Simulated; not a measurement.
# C₂H₇BrSi: one molecule under many settings

How do the results and run time of C₂H₇BrSi respond when the settings are drawn wide?

The runs use an electronic-structure code, Gaussian basis; the settings change from run to run.

## 1. The molecule

The structure was relaxed beforehand with PBE0-D4 in a triple-zeta def2 set.

SMILES `CC([SiH3])Br`, 11 atoms, charge 0, spin multiplicity 1.

Atoms are counted from 1 here; the program's logs count them from 0.

Bond lengths: C1–C2 1.513 Å, C1–H5 1.092 Å, C1–H6 1.095 Å, C1–H7 1.092 Å, C2–Si3 1.887 Å, C2–Br4 1.965 Å, C2–H8 1.091 Å, Si3–H9 1.491 Å, Si3–H10 1.484 Å, Si3–H11 1.483 Å. Angles: C2–C1–H5 111.4°, C2–C1–H6 109.4°, C2–C1–H7 111.5°, H5–C1–H6 108.1°, H5–C1–H7 108.2°, H6–C1–H7 108.2°, C1–C2–Si3 114.7°, C1–C2–Br4 110.3°, C1–C2–H8 110.9°, Si3–C2–Br4 106.3°, Si3–C2–H8 110.2°, Br4–C2–H8 103.9°, C2–Si3–H9 108.6°, C2–Si3–H10 108.9°, C2–Si3–H11 110.2°, H9–Si3–H10 109.2°, H9–Si3–H11 109.3°, H10–Si3–H11 110.5°.

## 2. wPBEh/aug-pcseg-2

Options: density fitting with cc-pVTZ-jkfit.

in.yaml

```yaml
crystal:
  periodic: [false, false, false]
  atoms:
    - {symbol: C, position_ang: [-0.597208, 1.257714, -0.297342]}
    - {symbol: C, position_ang: [-0.557830, -0.252275, -0.214063]}
    - {symbol: Si, position_ang: [0.975916, -0.954151, 0.631173]}
    - {symbol: Br, position_ang: [-0.599654, -1.034442, -2.016301]}
    - {symbol: H, position_ang: [0.281124, 1.650787, -0.813133]}
    - {symbol: H, position_ang: [-0.614155, 1.677959, 0.713513]}
    - {symbol: H, position_ang: [-1.486664, 1.606181, -0.826009]}
    - {symbol: H, position_ang: [-1.460915, -0.639237, 0.260555]}
    - {symbol: H, position_ang: [1.038375, -0.422290, 2.022165]}
    - {symbol: H, position_ang: [2.180993, -0.512517, -0.113997]}
    - {symbol: H, position_ang: [0.905319, -2.434628, 0.674039]}
basis:
  gaussian: {orbitals: aug-pcseg-2, fitting: {mean_field: cc-pVTZ-jkfit}}
hamiltonian: {xc: {name: wPBEh}}
```

Launch:

```sh
$ dft run in.yaml --threads 4 --pin off --events-out ev --progress --plain --max-ram 10444MiB
```

Standard output:

```text
Functional definition: wPBEh
  name "wPBEh"
  cite "Heyd, Scuseria & Ernzerhof, J. Chem. Phys. 118, 8207 (2003) doi:10.1063/1.1564060"
  cite "Krukau, Vydrov, Izmaylov & Scuseria, J. Chem. Phys. 125, 224106 (2006) doi:10.1063/1.2404663"
  cite "Heyd & Scuseria, J. Chem. Phys. 120, 7274 (2004) doi:10.1063/1.1668634"
  cite "Ernzerhof & Perdew, J. Chem. Phys. 109, 3313 (1998) doi:10.1063/1.476928"
  cite "Perdew, Burke & Ernzerhof, Phys. Rev. Lett. 77, 3865 (1996) doi:10.1103/PhysRevLett.77.3865"
  parent pbe
  parameter a = 0.25
  parameter omega = 0.11/bohr
  exchange = wpbe_x - a*pbe_x_sr(omega) + a*exact_x_sr(omega)
  correlation = pbe_c
696 factors; integrals over basis functions are off by at most 8.2e-1 eV
696 factors; integrals over basis functions are off by at most 1.5e-5 eV
mean field evaluation 1: about -80090.5681 eV, gradient 6.4e1 eV
mean field evaluation 2: about -80074.6269 eV, gradient 9.6e1 eV
mean field evaluation 4: about -80100.3836 eV, gradient 6.7e0 eV
mean field evaluation 8: about -80100.4853 eV, gradient 4.7e-2 eV
mean field -80100.48533933 eV, -2943.6385421612 hartree, gradient 3.5e-5 eV, S^2 0.000000; 0 other end points of the search recorded, 0 dependent functions left out
reference -80100.48540656 eV, -2943.6385446319 hartree; 34, 34 occupied and 328, 328 virtual orbitals, 696 factors
Total energy: -80100.48540656 eV, -2943.6385446319 hartree
```

Run time: 6 s. Hardware: 4 threads of Intel Xeon Platinum 8488C, shared host; peak memory 1.4 GiB.

## 3. PBE-QIDH/STO-3G

This run has atoms shaken by 0.03 Å.

in.yaml

```yaml
crystal:
  periodic: [false, false, false]
  atoms:
    - {symbol: C, position_ang: [-0.560986, 1.296450, -0.325383]}
    - {symbol: C, position_ang: [-0.564256, -0.232334, -0.223095]}
    - {symbol: Si, position_ang: [0.951703, -0.989488, 0.637922]}
    - {symbol: Br, position_ang: [-0.639169, -1.050576, -1.991671]}
    - {symbol: H, position_ang: [0.273885, 1.632216, -0.831101]}
    - {symbol: H, position_ang: [-0.595461, 1.712244, 0.728457]}
    - {symbol: H, position_ang: [-1.455605, 1.596630, -0.846997]}
    - {symbol: H, position_ang: [-1.443125, -0.658893, 0.301221]}
    - {symbol: H, position_ang: [0.996061, -0.417464, 1.974196]}
    - {symbol: H, position_ang: [2.197248, -0.540758, -0.125917]}
    - {symbol: H, position_ang: [0.924123, -2.442672, 0.657785]}
basis:
  gaussian: {orbitals: STO-3G}
hamiltonian: {xc: {name: PBE-QIDH}}
output: {forces: true}
```

Same command.

Standard output:

```text
Functional definition: PBE-QIDH
  name "PBE-QIDH"
  cite "Brémond, Sancho-García, Pérez-Jiménez & Adamo, J. Chem. Phys. 141, 031101 (2014) doi:10.1063/1.4890314"
  cite "Perdew, Burke & Ernzerhof, Phys. Rev. Lett. 77, 3865 (1996) doi:10.1103/PhysRevLett.77.3865"
  parameter a = 3^(-1/3)
  parameter c = 1/3
  exchange = (1 - a)*pbe_x + a*exact_x
  correlation = (1 - c)*pbe_c + c*(mp2_os + mp2_ss)
512 factors; integrals over basis functions are off by at most 4.3e-5 eV
mean field evaluation 1: about -79204.2051 eV, gradient 1.6e1 eV
mean field evaluation 2: about -79204.2782 eV, gradient 1.6e1 eV
mean field evaluation 4: about -79205.4801 eV, gradient 1.3e0 eV
mean field evaluation 8: about -79205.4878 eV, gradient 6.3e-3 eV
mean field -79205.48777531 eV, -2910.7479883348 hartree, gradient 2.9e-6 eV, S^2 0.000000; 0 other end points of the search recorded, 0 dependent functions left out
16 core orbitals not correlated: weight in the atoms' cores, before any rotation towards them, 1.000 or more for the frozen orbitals, at most 0.000 for the correlated occupied ones
reference -79205.48778196 eV, -2910.7479885790 hartree; 18, 18 occupied and 10, 10 virtual orbitals, 512 factors
second order -4.98051125 eV of doubles, -0.00000000 eV of singles
the calculation of the forces begins
mean field evaluation 16: about -79205.4878 eV, gradient 2.9e-6 eV
Total energy: -79207.14795237 eV, -2910.8089987165 hartree
Atom 0 at    -0.560986     1.296450    -0.325383 Å, force    -2.628969    -1.085173     3.503895 eV/Å
Atom 1 at    -0.564256    -0.232334    -0.223095 Å, force     0.599839    -2.076836     0.040872 eV/Å
Atom 2 at     0.951703    -0.989488     0.637922 Å, force     1.872715     1.172003    -0.770102 eV/Å
Atom 3 at    -0.639169    -1.050576    -1.991671 Å, force    -0.148774     0.170852    -0.186410 eV/Å
Atom 4 at     0.273885     1.632216    -0.831101 Å, force     2.556098     1.153574    -1.429209 eV/Å
Atom 5 at    -0.595461     1.712244     0.728457 Å, force     0.166810    -0.256524    -1.515294 eV/Å
Atom 6 at    -1.455605     1.596630    -0.846997 Å, force    -0.529141     0.581592    -0.343641 eV/Å
Atom 7 at    -1.443125    -0.658893     0.301221 Å, force     0.013226     0.867924    -0.167371 eV/Å
Atom 8 at     0.996061    -0.417464     1.974196 Å, force     0.072875    -0.423422    -0.362043 eV/Å
Atom 9 at     2.197248    -0.540758    -0.125917 Å, force    -1.772038    -0.672388     1.154645 eV/Å
Atom 10 at     0.924123    -2.442672     0.657785 Å, force    -0.202641     0.568398     0.074657 eV/Å
Dipole moment:     0.015935     0.118618     0.359582 e Å
```

It took 1.1 s on 4 threads of Intel Xeon Platinum 8488C, shared host; peak memory 0.5 GiB.

Largest force 4.513 eV/Å, dipole 1.82 D.

## 4. rPW86-PBE/STO-3G

This run has unrestricted orbitals, atoms shaken by 0.03 Å, a point charge of -1.00 e beside it.

in.yaml

```yaml
crystal:
  periodic: [false, false, false]
  atoms:
    - {symbol: C, position_ang: [-0.607325, 1.275799, -0.312449]}
    - {symbol: C, position_ang: [-0.573793, -0.272630, -0.200212]}
    - {symbol: Si, position_ang: [0.953658, -0.955602, 0.585064]}
    - {symbol: Br, position_ang: [-0.626563, -1.093932, -2.015863]}
    - {symbol: H, position_ang: [0.265911, 1.583374, -0.878568]}
    - {symbol: H, position_ang: [-0.582561, 1.676382, 0.720393]}
    - {symbol: H, position_ang: [-1.484537, 1.640646, -0.788072]}
    - {symbol: H, position_ang: [-1.471942, -0.651648, 0.221426]}
    - {symbol: H, position_ang: [1.086612, -0.364521, 1.971126]}
    - {symbol: H, position_ang: [2.163120, -0.493564, -0.066750]}
    - {symbol: H, position_ang: [0.933921, -2.425228, 0.663155]}
basis:
  gaussian: {orbitals: STO-3G, point_charges: [{charge: -1.00, position_ang: [5.914, 0.300, 0.822]}]}
magnetization: {spin_polarized: true, initial_magnetization: 0}
hamiltonian: {xc: {name: rPW86-PBE}}
```

The command is unchanged.

Standard output:

```text
Functional definition: rPW86-PBE
  name "rPW86-PBE"
  cite "Murray, Lee & Langreth, J. Chem. Theory Comput. 5, 2754 (2009) doi:10.1021/ct900365q"
  cite "Perdew, Burke & Ernzerhof, Phys. Rev. Lett. 77, 3865 (1996) doi:10.1103/PhysRevLett.77.3865"
  parent pbe
  exchange = rpw86_x
  correlation = pbe_c
515 factors; integrals over basis functions are off by at most 2.9e-5 eV
mean field evaluation 1: about -79262.2736 eV, gradient 1.3e1 eV
mean field evaluation 2: about -79262.0844 eV, gradient 1.4e1 eV
mean field evaluation 4: about -79263.4067 eV, gradient 3.6e-1 eV
mean field evaluation 8: about -79263.3240 eV, gradient 1.9e-2 eV
mean field -79263.32397689 eV, -2912.8734295401 hartree, gradient 4.1e-5 eV, S^2 0.000000; 0 other end points of the search recorded, 0 dependent functions left out
reference -79263.32405288 eV, -2912.8734323328 hartree; 34, 34 occupied and 10, 10 virtual orbitals, 515 factors
Total energy: -79263.32405288 eV, -2912.8734323328 hartree
```

It took 1.5 s on 4 threads of Intel Xeon Platinum 8488C, shared host; peak memory 0.5 GiB.

⟨S²⟩ 0.000.

## 5. B2PLYP/def2-mTZVPP

in.yaml

```yaml
crystal:
  periodic: [false, false, false]
  atoms:
    - {symbol: C, position_ang: [-0.597208, 1.257714, -0.297342]}
    - {symbol: C, position_ang: [-0.557830, -0.252275, -0.214063]}
    - {symbol: Si, position_ang: [0.975916, -0.954151, 0.631173]}
    - {symbol: Br, position_ang: [-0.599654, -1.034442, -2.016301]}
    - {symbol: H, position_ang: [0.281124, 1.650787, -0.813133]}
    - {symbol: H, position_ang: [-0.614155, 1.677959, 0.713513]}
    - {symbol: H, position_ang: [-1.486664, 1.606181, -0.826009]}
    - {symbol: H, position_ang: [-1.460915, -0.639237, 0.260555]}
    - {symbol: H, position_ang: [1.038375, -0.422290, 2.022165]}
    - {symbol: H, position_ang: [2.180993, -0.512517, -0.113997]}
    - {symbol: H, position_ang: [0.905319, -2.434628, 0.674039]}
basis:
  gaussian: {orbitals: def2-mTZVPP}
hamiltonian: {xc: {name: B2PLYP}}
```

Launched as before.

Standard output:

```text
Functional definition: B2PLYP
  name "B2PLYP"
  cite "Grimme, J. Chem. Phys. 124, 034108 (2006) doi:10.1063/1.2148954"
  cite "Becke, Phys. Rev. A 38, 3098 (1988) doi:10.1103/PhysRevA.38.3098"
  cite "Lee, Yang & Parr, Phys. Rev. B 37, 785 (1988) doi:10.1103/PhysRevB.37.785"
  parameter a = 0.53
  parameter c = 0.27
  exchange = (1 - a)*b88_x + a*exact_x
  correlation = (1 - c)*lyp_c + c*(mp2_os + mp2_ss)
1262 factors; integrals over basis functions are off by at most 1.4e-3 eV
mean field evaluation 1: about -80087.4530 eV, gradient 3.5e1 eV
mean field evaluation 2: about -80087.4516 eV, gradient 3.5e1 eV
mean field evaluation 4: about -80090.2438 eV, gradient 4.2e0 eV
mean field evaluation 8: about -80090.2864 eV, gradient 2.2e-1 eV
mean field evaluation 16: about -80090.2865 eV, gradient 8.8e-6 eV
mean field -80090.28648294 eV, -2943.2637411022 hartree, gradient 8.9e-6 eV, S^2 0.000000; 0 other end points of the search recorded, 0 dependent functions left out
16 core orbitals not correlated: weight in the atoms' cores, before any rotation towards them, 1.000 or more for the frozen orbitals, at most 0.000 for the correlated occupied ones
reference -80090.28665358 eV, -2943.2637473731 hartree; 18, 18 occupied and 102, 102 virtual orbitals, 1262 factors
second order -20.97907041 eV of doubles, -0.00000000 eV of singles
Total energy: -80095.95100259 eV, -2943.4719083598 hartree
```

Wall time 1.9 s (4 threads of Intel Xeon Platinum 8488C, shared host); peak memory 0.5 GiB.

## 6. wB97/STO-3G

Options: charge +1, multiplicity 2, coordinates scaled by 0.92, a point charge of 1.00 e beside it, the search for lower states set to off.

in.yaml

```yaml
crystal:
  periodic: [false, false, false]
  atoms:
    - {symbol: C, position_ang: [-0.549432, 1.157097, -0.273554]}
    - {symbol: C, position_ang: [-0.513204, -0.232093, -0.196938]}
    - {symbol: Si, position_ang: [0.897843, -0.877819, 0.580679]}
    - {symbol: Br, position_ang: [-0.551682, -0.951686, -1.854997]}
    - {symbol: H, position_ang: [0.258634, 1.518724, -0.748082]}
    - {symbol: H, position_ang: [-0.565023, 1.543722, 0.656432]}
    - {symbol: H, position_ang: [-1.367731, 1.477686, -0.759929]}
    - {symbol: H, position_ang: [-1.344041, -0.588098, 0.239711]}
    - {symbol: H, position_ang: [0.955305, -0.388507, 1.860392]}
    - {symbol: H, position_ang: [2.006513, -0.471516, -0.104877]}
    - {symbol: H, position_ang: [0.832894, -2.239858, 0.620116]}
basis:
  gaussian: {orbitals: STO-3G, point_charges: [{charge: 1.00, position_ang: [6.441, -0.077, 0.061]}]}
total_charge: 1
magnetization: {spin_polarized: true, initial_magnetization: 1}
hamiltonian: {xc: {name: wB97}}
scf: {lower_state_search: off}
output: {forces: true}
```

Launched as before.

Standard output:

```text
Functional definition: wB97
  name "wB97"
  cite "Chai & Head-Gordon, J. Chem. Phys. 128, 084106 (2008) doi:10.1063/1.2834918"
  cite "Becke, J. Chem. Phys. 107, 8554 (1997) doi:10.1063/1.475007"
  parameter omega = 0.4/bohr
  parameter cx1 = 1.13116
  parameter cx2 = -2.74915
  parameter cx3 = 12.0900
  parameter cx4 = -5.71642
  parameter css1 = -2.55352
  parameter css2 = 11.8926
  parameter css3 = -26.9452
  parameter css4 = 17.0927
  parameter cos1 = 3.99051
  parameter cos2 = -17.0066
  parameter cos3 = 1.07292
  parameter cos4 = 8.88211
  # The coefficients of nought are those of the uniform gas.
  exchange = spin_sum(e_x_unif_sr(omega)*poly(b97_u_x, 1, cx1, cx2, cx3, cx4)) + exact_x_lr(omega)
  correlation = spin_sum(e_c_pw_same_spin*poly(b97_u_same, 1, css1, css2, css3, css4))
      + integral(e_c_pw_opposite_spin*poly(b97_u_opposite, 1, cos1, cos2, cos3, cos4))
these checks for a lower state are left out or cut short: stability, starts, cluster_reference, orbital_swaps, neighbouring_geometries, increment
516 factors; integrals over basis functions are off by at most 4.8e-5 eV
222 factors; integrals over basis functions are off by at most 1.4e-6 eV
mean field evaluation 1: about -79219.8212 eV, gradient 1.0e1 eV
mean field evaluation 2: about -79220.5239 eV, gradient 6.3e0 eV
mean field evaluation 4: about -79220.7952 eV, gradient 7.1e-1 eV
mean field evaluation 8: about -79220.7651 eV, gradient 5.6e-2 eV
mean field evaluation 16: about -79220.7656 eV, gradient 2.5e-3 eV
mean field -79220.76560988 eV, -2911.3094383993 hartree, gradient 4.7e-6 eV, S^2 0.750650; 0 other end points of the search recorded, 0 dependent functions left out
the calculation of the forces begins
reference -79220.76560386 eV, -2911.3094381783 hartree; 34, 33 occupied and 10, 11 virtual orbitals, 516 factors
Total energy: -79220.76560386 eV, -2911.3094381783 hartree
Atom 0 at    -0.549432     1.157097    -0.273554 Å, force     0.349638     2.005898     0.252227 eV/Å
Atom 1 at    -0.513204    -0.232093    -0.196938 Å, force    -0.714611    -1.737967    -2.280225 eV/Å
Atom 2 at     0.897843    -0.877819     0.580679 Å, force     3.289451    -1.632125     2.583963 eV/Å
Atom 3 at    -0.551682    -0.951686    -1.854997 Å, force    -0.213002    -1.971862    -3.853597 eV/Å
Atom 4 at     0.258634     1.518724    -0.748082 Å, force     3.925815     2.117076    -2.283139 eV/Å
Atom 5 at    -0.565023     1.543722     0.656432 Å, force    -0.143562     2.043419     4.404490 eV/Å
Atom 6 at    -1.367731     1.477686    -0.759929 Å, force    -4.080201     1.845677    -2.243571 eV/Å
Atom 7 at    -1.344041    -0.588098     0.239711 Å, force    -4.115995    -2.040703     2.879219 eV/Å
Atom 8 at     0.955305    -0.388507     1.860392 Å, force    -0.187240     1.040533     2.047314 eV/Å
Atom 9 at     2.006513    -0.471516    -0.104877 Å, force     1.797730     0.756156    -1.394801 eV/Å
Atom 10 at     0.832894    -2.239858     0.620116 Å, force    -0.195983    -2.451995    -0.135278 eV/Å
Dipole moment:    -0.234244     0.019806     0.053758 e Å
Checks for a lower state left out: stability, starts, cluster_reference, orbital_swaps, neighbouring_geometries, increment
```

Wall time 2.3 s (4 threads of Intel Xeon Platinum 8488C, shared host); peak memory 0.5 GiB.

Largest force 5.422 eV/Å, ⟨S²⟩ 0.751.

## 7. B2GP-PLYP/cc-pVTZ

This run has the search for lower states set to off.

in.yaml

```yaml
crystal:
  periodic: [false, false, false]
  atoms:
    - {symbol: C, position_ang: [-0.597208, 1.257714, -0.297342]}
    - {symbol: C, position_ang: [-0.557830, -0.252275, -0.214063]}
    - {symbol: Si, position_ang: [0.975916, -0.954151, 0.631173]}
    - {symbol: Br, position_ang: [-0.599654, -1.034442, -2.016301]}
    - {symbol: H, position_ang: [0.281124, 1.650787, -0.813133]}
    - {symbol: H, position_ang: [-0.614155, 1.677959, 0.713513]}
    - {symbol: H, position_ang: [-1.486664, 1.606181, -0.826009]}
    - {symbol: H, position_ang: [-1.460915, -0.639237, 0.260555]}
    - {symbol: H, position_ang: [1.038375, -0.422290, 2.022165]}
    - {symbol: H, position_ang: [2.180993, -0.512517, -0.113997]}
    - {symbol: H, position_ang: [0.905319, -2.434628, 0.674039]}
basis:
  gaussian: {orbitals: cc-pVTZ}
hamiltonian: {xc: {name: B2GP-PLYP}}
scf: {lower_state_search: off}
output: {forces: true}
```

The command is unchanged.

Standard output:

```text
Functional definition: B2GP-PLYP
  name "B2GP-PLYP"
  cite "Karton, Tarnopolsky, Lamère, Schatz & Martin, J. Phys. Chem. A 112, 12868 (2008) doi:10.1021/jp801805p"
  cite "Becke, Phys. Rev. A 38, 3098 (1988) doi:10.1103/PhysRevA.38.3098"
  cite "Lee, Yang & Parr, Phys. Rev. B 37, 785 (1988) doi:10.1103/PhysRevB.37.785"
  parameter a = 0.65
  parameter c = 0.36
  exchange = (1 - a)*b88_x + a*exact_x
  correlation = (1 - c)*lyp_c + c*(mp2_os + mp2_ss)
these checks for a lower state are left out or cut short: starts, cluster_reference, orbital_swaps, neighbouring_geometries, increment
1353 factors; integrals over basis functions are off by at most 1.0e-3 eV
mean field evaluation 1: about -80082.2255 eV, gradient 3.2e1 eV
mean field evaluation 2: about -80082.3542 eV, gradient 3.2e1 eV
mean field evaluation 4: about -80084.8493 eV, gradient 3.9e0 eV
mean field evaluation 8: about -80084.8902 eV, gradient 2.0e-1 eV
mean field evaluation 16: about -80084.8903 eV, gradient 5.2e-5 eV
mean field -80084.89026850 eV, -2943.0654338790 hartree, gradient 4.6e-6 eV, S^2 0.000000; 0 other end points of the search recorded, 0 dependent functions left out
16 core orbitals not correlated: weight in the atoms' cores, before any rotation towards them, 1.000 or more for the frozen orbitals, at most 0.000 for the correlated occupied ones
reference -80084.89039865 eV, -2943.0654386619 hartree; 18, 18 occupied and 201, 201 virtual orbitals, 1353 factors
second order -22.22451085 eV of doubles, -0.00000000 eV of singles
the calculation of the forces begins
Total energy: -80092.89122255 eV, -2943.3594635173 hartree
Atom 0 at    -0.597208     1.257714    -0.297342 Å, force    -0.031756     0.284578    -0.003217 eV/Å
Atom 1 at    -0.557830    -0.252275    -0.214063 Å, force    -0.172764    -0.143058     0.118398 eV/Å
Atom 2 at     0.975916    -0.954151     0.631173 Å, force     0.200389    -0.082657     0.149073 eV/Å
Atom 3 at    -0.599654    -1.034442    -2.016301 Å, force    -0.030673    -0.026009    -0.129812 eV/Å
Atom 4 at     0.281124     1.650787    -0.813133 Å, force    -0.126623    -0.059872     0.065237 eV/Å
Atom 5 at    -0.614155     1.677959     0.713513 Å, force    -0.001049    -0.054576    -0.143363 eV/Å
Atom 6 at    -1.486664     1.606181    -0.826009 Å, force     0.134533    -0.046907     0.074537 eV/Å
Atom 7 at    -1.460915    -0.639237     0.260555 Å, force     0.135230     0.079923    -0.069118 eV/Å
Atom 8 at     1.038375    -0.422290     2.022165 Å, force    -0.005210    -0.048376    -0.126370 eV/Å
Atom 9 at     2.180993    -0.512517    -0.113997 Å, force    -0.111384    -0.041022     0.067778 eV/Å
Atom 10 at     0.905319    -2.434628     0.674039 Å, force     0.009308     0.137976    -0.003142 eV/Å
Dipole moment:    -0.067643     0.215368     0.305689 e Å
Checks for a lower state left out: starts, cluster_reference, orbital_swaps, neighbouring_geometries, increment
```

It took 11 s on 4 threads of Intel Xeon Platinum 8488C, shared host; peak memory 0.8 GiB.

Largest force 0.286 eV/Å, dipole 1.83 D.

## 8. HF/cc-pVTZ

Set apart from the defaults: atoms shaken by 0.15 Å.

in.yaml

```yaml
crystal:
  periodic: [false, false, false]
  atoms:
    - {symbol: C, position_ang: [-0.713422, 1.495335, -0.436318]}
    - {symbol: C, position_ang: [-0.421062, -0.271816, -0.274989]}
    - {symbol: Si, position_ang: [1.042502, -0.819050, 0.614668]}
    - {symbol: Br, position_ang: [-0.550571, -1.035004, -2.283133]}
    - {symbol: H, position_ang: [0.041544, 1.399135, -0.897368]}
    - {symbol: H, position_ang: [-0.624966, 1.395123, 0.871108]}
    - {symbol: H, position_ang: [-1.632793, 1.395336, -0.655497]}
    - {symbol: H, position_ang: [-1.494248, -0.507718, 0.135470]}
    - {symbol: H, position_ang: [0.972917, -0.381819, 1.936050]}
    - {symbol: H, position_ang: [2.539573, -0.525056, -0.297548]}
    - {symbol: H, position_ang: [0.828858, -2.164045, 0.706542]}
basis:
  gaussian: {orbitals: cc-pVTZ}
hamiltonian: {xc: {name: HF}}
```

Same command.

Standard output:

```text
Functional definition: HF
  name "HF"
  cite "Fock, Z. Phys. 61, 126 (1930) doi:10.1007/BF01340294"
  parent pbe
  exchange = exact_x
  correlation = 0
1701 factors; their error is unknown
mean field evaluation 1: about -80025.5512 eV, gradient 2.7e1 eV
mean field evaluation 2: about -80027.7769 eV, gradient 1.3e1 eV
mean field evaluation 4: about -80028.2451 eV, gradient 1.5e0 eV
mean field evaluation 8: about -80028.2532 eV, gradient 1.1e-1 eV
mean field -80029.35938803 eV, -2941.0247116619 hartree, gradient 7.0e-5 eV, S^2 0.000000; 0 other end points of the search recorded, 0 dependent functions left out
reference -80029.35938803 eV, -2941.0247116619 hartree; 34, 34 occupied and 201, 201 virtual orbitals, 1701 factors
Total energy: -80029.35938803 eV, -2941.0247116619 hartree
```

Wall time 1.7 s (4 threads of Intel Xeon Platinum 8488C, shared host); peak memory 0.56 GiB.

[end of part 1 of 2]
